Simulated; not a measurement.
**H2Br (doublet): one geometry, many settings at distance H1–H2 along a hydrogen transfer = 0.918 Å**

Aim: run H2Br (doublet) at one geometry under a spread of methods and options, and see what each costs and gives.

The runs use an electronic-structure code, Gaussian basis; the settings change from run to run.

8 further runs of the same task are left out: 8 that didn't finish.

### Step 1. What is computed

The geometry derives from fragments relaxed apart (PBE0/def2-TZVP) and kept rigid, so it is no stationary point. A hydrogen atom is moved between rigid fragments. No spin-orbit coupling is included. The filled d shell of Br may be among the frozen orbitals whatever the setting's name suggests; the logs give the count.

3 atoms, charge 0, spin multiplicity 2.

Atoms are counted from 1 here; the program's logs count them from 0.

No contacts short enough for the rule that draws bonds.

Coordinates:

```xyz
3
charge 0, multiplicity 2
H     0.0000    0.0000   -1.2657
H     0.0000    0.0000   -0.3477
Br    0.0000    0.0000    1.6133
```

### Step 2. CCSD on UHF/6-31G

Input file in.yaml:

```yaml
crystal:
  periodic: [false, false, false]
  atoms:
    - {symbol: H, position_ang: [0.000000, 0.000000, -1.265667]}
    - {symbol: H, position_ang: [0.000000, 0.000000, -0.347667]}
    - {symbol: Br, position_ang: [0.000000, 0.000000, 1.613333]}
basis:
  gaussian: {orbitals: 6-31G}
magnetization: {spin_polarized: true, initial_magnetization: 1}
correlation: {method: ccsd, electrons: outside_noble_gas}
scf: {lower_state_search: off}
output: {forces: true}
```

Launch:

```bash
$ dft run in.yaml --threads 1 --pin off --events-out ev --progress --plain --max-ram 2393MiB
```

The program printed, shortened:

```text
Functional definition: HF
  name "HF"
  cite "Fock, Z. Phys. 61, 126 (1930) doi:10.1007/BF01340294"
  parent pbe
[...]
325 factors; integrals over basis functions are off by at most 8.2e-4 eV
[...]
mean field -70018.59811834 eV, -2573.1360205385 hartree, gradient 3.3e-6 eV, S^2 0.777494; 0 other end points of the search recorded, 0 dependent functions left out
14 core orbitals not correlated: weight in the atoms' cores, before any rotation towards them, 1.000 or more for the frozen orbitals, at most 0.000 for the correlated occupied ones
reference -70018.59811834 eV, -2573.1360205385 hartree; 5, 4 occupied and 14, 15 virtual orbitals, 325 factors
second order -1.25267629 eV of doubles, -0.00000000 eV of singles
cycle   1  -1.51081975 eV  change   -2.6e-1 eV  update   4.3e-2
[...]
cycle  12  -1.66752467 eV  change    3.4e-7 eV  update   1.8e-7
[...]
Total energy: -70020.26564301 eV, -2573.1973009400 hartree
Atom 0 at     0.000000     0.000000    -1.265667 Å, force     0.000000    -0.000000     2.815117 eV/Å
Atom 1 at     0.000000     0.000000    -0.347667 Å, force    -0.000000     0.000000    -3.491582 eV/Å
Atom 2 at     0.000000     0.000000     1.613333 Å, force     0.000000    -0.000000     0.676466 eV/Å
Dipole moment:    -0.000000     0.000000    -0.148338 e Å
Checks for a lower state left out: starts, cluster_reference, orbital_swaps, neighbouring_geometries, increment
```

It took 0.69 s on 1 thread of Arm Neoverse V2, shared host.

From the report: ⟨S²⟩ of the determinant 0.777 (pure doublet: 0.75); correlation -1.6675 eV; T1 0.012; largest double amplitude 0.08.

### Step 3. BCCD(T) on UHF/6-31G

in.yaml, as its differences from that of step 2:

```diff
@@ -9,4 +9,2 @@
 magnetization: {spin_polarized: true, initial_magnetization: 1}
-correlation: {method: ccsd, electrons: outside_noble_gas}
-scf: {lower_state_search: off}
-output: {forces: true}
+correlation: {method: bccd_t, electrons: valence}
```

Same command.

The program printed, shortened:

```text
Functional definition: HF
  name "HF"
  cite "Fock, Z. Phys. 61, 126 (1930) doi:10.1007/BF01340294"
  parent pbe
[...]
325 factors; integrals over basis functions are off by at most 8.2e-4 eV
[...]
mean field -70018.59811834 eV, -2573.1360205385 hartree, gradient 3.3e-6 eV, S^2 0.777494; 9 other end points of the search recorded, 0 dependent functions left out
determinant -70018.59811834 eV, -2573.1360205385 hartree, with singles and doubles -70023.67875207 eV, -2573.3227303843 hartree
determinant -70018.11085506 eV, -2573.1181139432 hartree, with singles and doubles -70023.12603338 eV, -2573.3024183472 hartree
9 core orbitals not correlated: weight in the atoms' cores, before any rotation towards them, 1.000 or more for the frozen orbitals, at most 0.000 for the correlated occupied ones
reference -70018.59811834 eV, -2573.1360205385 hartree; 10, 9 occupied and 14, 15 virtual orbitals, 325 factors
second order -4.90243860 eV of doubles, -0.00000000 eV of singles
cycle   1  -5.07791988 eV  change    2.7e-3 eV  update   3.1e-3
[...]
cycle   6  -5.07609186 eV  change    4.2e-6 eV  update   2.1e-5
perturbative correction -0.03611315 eV, -0.0013271338 hartree
Total energy: -70023.71032335 eV, -2573.3238906075 hartree
```

Run time: 1.5 s. Hardware: 1 thread of Arm Neoverse V2, shared host.

From the report: ⟨S²⟩ of the determinant 0.777 (pure doublet: 0.75); correlation -5.1122 eV; largest double amplitude 0.08.

### Step 4. HF/6-31G

in.yaml, as its differences from that of step 3:

```diff
@@ -8,3 +8,5 @@
   gaussian: {orbitals: 6-31G}
-magnetization: {spin_polarized: true, initial_magnetization: 1}
-correlation: {method: bccd_t, electrons: valence}
+magnetization: {spin_polarized: false, initial_magnetization: 1}
+hamiltonian: {xc: hf}
+scf: {lower_state_search: light}
+output: {orbitals: {seedname: orbitals}}
```

Same command.

The program printed:

```text
Functional definition: HF
  name "HF"
  cite "Fock, Z. Phys. 61, 126 (1930) doi:10.1007/BF01340294"
  parent pbe
  exchange = exact_x
  correlation = 0
325 factors; integrals over basis functions are off by at most 8.2e-4 eV
mean field evaluation 1: about -70017.6797 eV, gradient 7.4e0 eV
mean field evaluation 2: about -70017.6922 eV, gradient 7.5e0 eV
mean field evaluation 4: about -70018.4210 eV, gradient 1.7e0 eV
mean field evaluation 8: about -70018.4882 eV, gradient 1.5e-1 eV
mean field evaluation 16: about -70018.2752 eV, gradient 2.2e0 eV
mean field evaluation 32: about -70018.0957 eV, gradient 8.4e-2 eV
mean field evaluation 64: about -70018.2803 eV, gradient 4.2e0 eV
mean field -70018.48835932 eV, -2573.1319869691 hartree, gradient 8.5e-6 eV, S^2 0.750000; 3 other end points of the search recorded, 0 dependent functions left out
reference -70018.48835932 eV, -2573.1319869691 hartree; 19, 18 occupied and 14, 15 virtual orbitals, 325 factors
Total energy: -70018.48835932 eV, -2573.1319869691 hartree
```

Wall time 0.42 s (1 thread of Arm Neoverse V2, shared host).

### Step 5. MRCISD+Q(relaxed)(9,7)/6-31G

in.yaml, as its differences from that of step 4:

```diff
@@ -9,4 +9,2 @@
 magnetization: {spin_polarized: false, initial_magnetization: 1}
-hamiltonian: {xc: hf}
-scf: {lower_state_search: light}
-output: {orbitals: {seedname: orbitals}}
+correlation: {method: fic_mrcisd_q_relaxed, electrons: valence, active_space: {window: {electrons: 9, orbitals: 7}}}
```

The command is unchanged.

The program printed, shortened:

```text
Functional definition: HF
  name "HF"
  cite "Fock, Z. Phys. 61, 126 (1930) doi:10.1007/BF01340294"
  parent pbe
[...]
325 factors; integrals over basis functions are off by at most 8.2e-4 eV
[...]
mean field -70018.48835932 eV, -2573.1319869691 hartree, gradient 3.3e-6 eV, S^2 0.750000; 9 other end points of the search recorded, 0 dependent functions left out
reference -70018.48835932 eV, -2573.1319869691 hartree; 19, 18 occupied and 14, 15 virtual orbitals, 325 factors
state -70019.32828372 eV, -2573.1628536215 hartree
contracted CI cycle   1: correlation 0.00000000 eV, 0.0000000000 hartree, residual 3.97e1 eV
contracted CI cycle   2: correlation -4.16122689 eV, -0.1529222675 hartree, residual 3.40e0 eV
contracted CI cycle   3: correlation -4.23805614 eV, -0.1557456904 hartree, residual 7.41e-1 eV
contracted CI cycle   4: correlation -4.24277024 eV, -0.1559189306 hartree, residual 2.22e-1 eV
contracted CI cycle   5: correlation -4.24323363 eV, -0.1559359599 hartree, residual 6.91e-2 eV
contracted CI cycle   6: correlation -4.24327907 eV, -0.1559376296 hartree, residual 1.93e-2 eV
contracted CI cycle   7: correlation -4.24328330 eV, -0.1559377851 hartree, residual 7.84e-3 eV
contracted CI cycle   8: correlation -4.24328406 eV, -0.1559378131 hartree, residual 2.72e-3 eV
contracted CI cycle   9: correlation -4.24328413 eV, -0.1559378157 hartree, residual 9.24e-4 eV
state -70019.32828372 eV, -2573.1628536215 hartree; corrected -70023.66569819 eV, -2573.3222506632 hartree
Total energy: -70023.66569819 eV, -2573.3222506632 hartree
```

Run time: 6 s. Hardware: 1 thread of Arm Neoverse V2, shared host.

From the report: 390 determinants; active occupations 2.00, 2.00, 2.00, 1.96, 1.00, 0.04, 0.00.

### Step 6. CASCI(15,9)/STO-3G

Input file in.yaml:

```yaml
crystal:
  periodic: [false, false, false]
  atoms:
    - {symbol: H, position_ang: [0.000000, 0.000000, -1.265667]}
    - {symbol: H, position_ang: [0.000000, 0.000000, -0.347667]}
    - {symbol: Br, position_ang: [0.000000, 0.000000, 1.613333]}
basis:
  gaussian: {orbitals: STO-3G}
magnetization: {spin_polarized: false, initial_magnetization: 1}
correlation: {active_space: {window: {electrons: 15, orbitals: 9}, fixed_orbitals: true}}
output: {forces: true}
```

Launched as before.

The program printed, shortened:

```text
Functional definition: HF
  name "HF"
  cite "Fock, Z. Phys. 61, 126 (1930) doi:10.1007/BF01340294"
  parent pbe
[...]
195 factors; integrals over basis functions are off by at most 2.6e-5 eV
[...]
mean field -69272.36378830 eV, -2545.7124147253 hartree, gradient 2.1e-6 eV, S^2 0.750000; 7 other end points of the search recorded, 0 dependent functions left out
reference -69272.36378830 eV, -2545.7124147253 hartree; 19, 18 occupied and 1, 2 virtual orbitals, 195 factors
state -69273.19288420 eV, -2545.7428834376 hartree
[...]
WARN: the results are in doubt because the space or a class takes a part of the degenerate orbitals at -61.3740 eV
Total energy: -69273.19288420 eV, -2545.7428834376 hartree
Atom 0 at     0.000000     0.000000    -1.265667 Å, force    -0.000000     0.000000     4.136914 eV/Å
Atom 1 at     0.000000     0.000000    -0.347667 Å, force     0.000000     0.000000    -4.994123 eV/Å
Atom 2 at     0.000000     0.000000     1.613333 Å, force    -0.000000    -0.000000     0.857209 eV/Å
Dipole moment:    -0.000000     0.000000    -0.018591 e Å
In doubt: the space or a class takes a part of the degenerate orbitals at -61.3740 eV
```

Run time: 0.21 s. Hardware: 1 thread of Arm Neoverse V2, shared host.

From the report: 91 determinants; active occupations 2.00, 2.00, 2.00, 2.00, 2.00, 2.00, 1.96, 1.00, 0.04. The program marks this result as in doubt; its last lines say why.

### Step 7. CCSDT(Q)/B on ROHF/STO-3G

in.yaml, as its differences from that of step 6:

```diff
@@ -9,3 +9,4 @@
 magnetization: {spin_polarized: false, initial_magnetization: 1}
-correlation: {active_space: {window: {electrons: 15, orbitals: 9}, fixed_orbitals: true}}
-output: {forces: true}
+hamiltonian: {pseudopotentials: {relativity: scalar}}
+correlation: {method: ccsdt_q_b, electrons: outside_noble_gas}
+scf: {lower_state_search: light}
```

The command is unchanged.

The program printed, shortened:

```text
Functional definition: HF
  name "HF"
  cite "Fock, Z. Phys. 61, 126 (1930) doi:10.1007/BF01340294"
  parent pbe
[...]
217 factors; integrals over basis functions are off by at most 3.9e-8 eV
[...]
mean field -69936.71363839 eV, -2570.1268214038 hartree, gradient 2.7e-6 eV, S^2 0.750000; 7 other end points of the search recorded, 0 dependent functions left out
[...]
determinant -69936.71363839 eV, -2570.1268214038 hartree, with singles and doubles -69937.54257278 eV, -2570.1572841805 hartree
determinant -69936.50609948 eV, -2570.1191944895 hartree, with singles and doubles -69937.24267898 eV, -2570.1462632870 hartree
determinant -69936.71363839 eV, -2570.1268214038 hartree, with singles and doubles -69937.54253289 eV, -2570.1572827148 hartree
determinant -69936.50609948 eV, -2570.1191944895 hartree, with singles and doubles -69937.24257780 eV, -2570.1462595686 hartree
14 core orbitals not correlated: weight in the atoms' cores, before any rotation towards them, 1.000 or more for the frozen orbitals, at most 0.000 for the correlated occupied ones
reference -69936.71363839 eV, -2570.1268214038 hartree; 5, 4 occupied and 1, 2 virtual orbitals, 217 factors
second order -0.48289462 eV of doubles, -0.01659068 eV of singles
cycle   1  -0.69677638 eV  change   -2.0e-1 eV  update   3.9e-2
[...]
cycle  11  -0.82898718 eV  change    1.1e-7 eV  update   4.0e-8
perturbative correction 0.00000000 eV, 0.0000000000 hartree
Total energy: -69937.54262558 eV, -2570.1572861209 hartree
Relativity: scalar
```

Wall time 0.6 s (1 thread of Arm Neoverse V2, shared host).

From the report: correlation -0.8290 eV; T1 0.012; largest double amplitude 0.11.

### Step 8. CASSCF(3,10)/6-31G

Input file in.yaml:

```yaml
crystal:
  periodic: [false, false, false]
  atoms:
    - {symbol: H, position_ang: [0.000000, 0.000000, -1.265667]}
    - {symbol: H, position_ang: [0.000000, 0.000000, -0.347667]}
    - {symbol: Br, position_ang: [0.000000, 0.000000, 1.613333]}
basis:
  gaussian: {orbitals: 6-31G}
magnetization: {spin_polarized: false, initial_magnetization: 1}
correlation: {active_space: {window: {electrons: 3, orbitals: 10}}}
output: {forces: true}
```

The command is unchanged.

The program printed, shortened:

```text
Functional definition: HF
  name "HF"
  cite "Fock, Z. Phys. 61, 126 (1930) doi:10.1007/BF01340294"
  parent pbe
[...]
325 factors; integrals over basis functions are off by at most 8.2e-4 eV
[...]
mean field -70018.48835932 eV, -2573.1319869691 hartree, gradient 3.3e-6 eV, S^2 0.750000; 9 other end points of the search recorded, 0 dependent functions left out
reference -70018.48835932 eV, -2573.1319869691 hartree; 19, 18 occupied and 14, 15 virtual orbitals, 325 factors
state -70019.34741734 eV, -2573.1635567689 hartree
[...]
Total energy: -70019.34741734 eV, -2573.1635567689 hartree
Atom 0 at     0.000000     0.000000    -1.265667 Å, force    -0.000000    -0.000000     2.850468 eV/Å
Atom 1 at     0.000000     0.000000    -0.347667 Å, force     0.000000     0.000000    -3.690618 eV/Å
Atom 2 at     0.000000     0.000000     1.613333 Å, force    -0.000000     0.000000     0.840150 eV/Å
Dipole moment:     0.000000     0.000000    -0.132598 e Å
```

Run time: 20 s. Hardware: 1 thread of Arm Neoverse V2, shared host.

From the report: 450 determinants; active occupations 1.96, 1.00, 0.04, 0.00, 0.00, 0.00, 0.00, 0.00, 0.00, 0.00.

### Step 9. CCSD(T) on UHF/def2-SVP

Input file in.yaml:

```yaml
crystal:
  periodic: [false, false, false]
  atoms:
    - {symbol: H, position_ang: [0.000000, 0.000000, -1.265667]}
    - {symbol: H, position_ang: [0.000000, 0.000000, -0.347667]}
    - {symbol: Br, position_ang: [0.000000, 0.000000, 1.613333]}
basis:
  gaussian: {orbitals: def2-SVP}
magnetization: {spin_polarized: true, initial_magnetization: 1}
correlation: {method: ccsd_t, electrons: all}
```

Same command.

The program printed, shortened:

```text
Functional definition: HF
  name "HF"
  cite "Fock, Z. Phys. 61, 126 (1930) doi:10.1007/BF01340294"
  parent pbe
[...]
410 factors; integrals over basis functions are off by at most 1.6e-3 eV
[...]
mean field -70019.86765054 eV, -2573.1826749864 hartree, gradient 2.6e-6 eV, S^2 0.780448; 9 other end points of the search recorded, 0 dependent functions left out
determinant -70019.86765054 eV, -2573.1826749864 hartree, with singles and doubles -70027.62543131 eV, -2573.4677681714 hartree
determinant -70019.44526448 eV, -2573.1671525850 hartree, with singles and doubles -70027.16896407 eV, -2573.4509933095 hartree
determinant -70019.86765054 eV, -2573.1826749864 hartree, with singles and doubles -70027.62521772 eV, -2573.4677603219 hartree
determinant -70019.44526448 eV, -2573.1671525850 hartree, with singles and doubles -70027.16881564 eV, -2573.4509878550 hartree
reference -70019.86765054 eV, -2573.1826749864 hartree; 19, 18 occupied and 23, 24 virtual orbitals, 410 factors
second order -7.46220176 eV of doubles, -0.00000000 eV of singles
cycle   1  -7.75756230 eV  change    4.9e-6 eV  update   2.2e-6
perturbative correction -0.13752695 eV, -0.0050540223 hartree
Total energy: -70027.76273979 eV, -2573.4728141650 hartree
```

Run time: 16 s. Hardware: 1 thread of Arm Neoverse V2, shared host.

From the report: ⟨S²⟩ of the determinant 0.780 (pure doublet: 0.75); correlation -7.8951 eV; T1 0.007; largest double amplitude 0.07.

### Step 10. All runs side by side

Where basis and cores are those of an earlier FCI/6-31G run (-70020.2822 eV), and the state is the same kind, the miss against it is given. † marks a result that the program doubts.

| level | correlated | functions | energy (eV) | from FCI (meV) | time |
| --- | --- | --- | --- | --- | --- |
| CCSD on UHF/6-31G | outside noble gas | 33 | -70020.2656 | 16.5 | 0.69 s |
| BCCD(T) on UHF/6-31G | valence | 33 | -70023.7103 |  | 1.5 s |
| HF/6-31G |  | 33 | -70018.4884 | 1793.8 | 0.42 s |
| MRCISD+Q(relaxed)(9,7)/6-31G | valence | 33 | -70023.6657 |  | 6 s |
| CASCI(15,9)/STO-3G † |  | 20 | -69273.1929 |  | 0.21 s |
| CCSDT(Q)/B on ROHF/STO-3G (relativity set) | outside noble gas | 20 | -69937.5426 |  | 0.6 s |
| CASSCF(3,10)/6-31G |  | 33 | -70019.3474 | 934.8 | 20 s |
| CCSD(T) on UHF/def2-SVP | all | 42 | -70027.7627 |  | 16 s |

### Step 11. What came out

| quantity | value |
| --- | --- |
| runs | 8 |
| quickest | CASCI(15,9)/STO-3G †, 0.21 s |
| slowest | CASSCF(3,10)/6-31G, 20 s |

In words: Total energies in different bases, with other cores or another treatment of relativity can't be set against each other. CASSCF(3,10)/6-31G took 95 times as long as CASCI(15,9)/STO-3G †; the jobs differ in more than the method. Hartree-Fock, CASSCF and CASCI lack dynamic correlation by design.
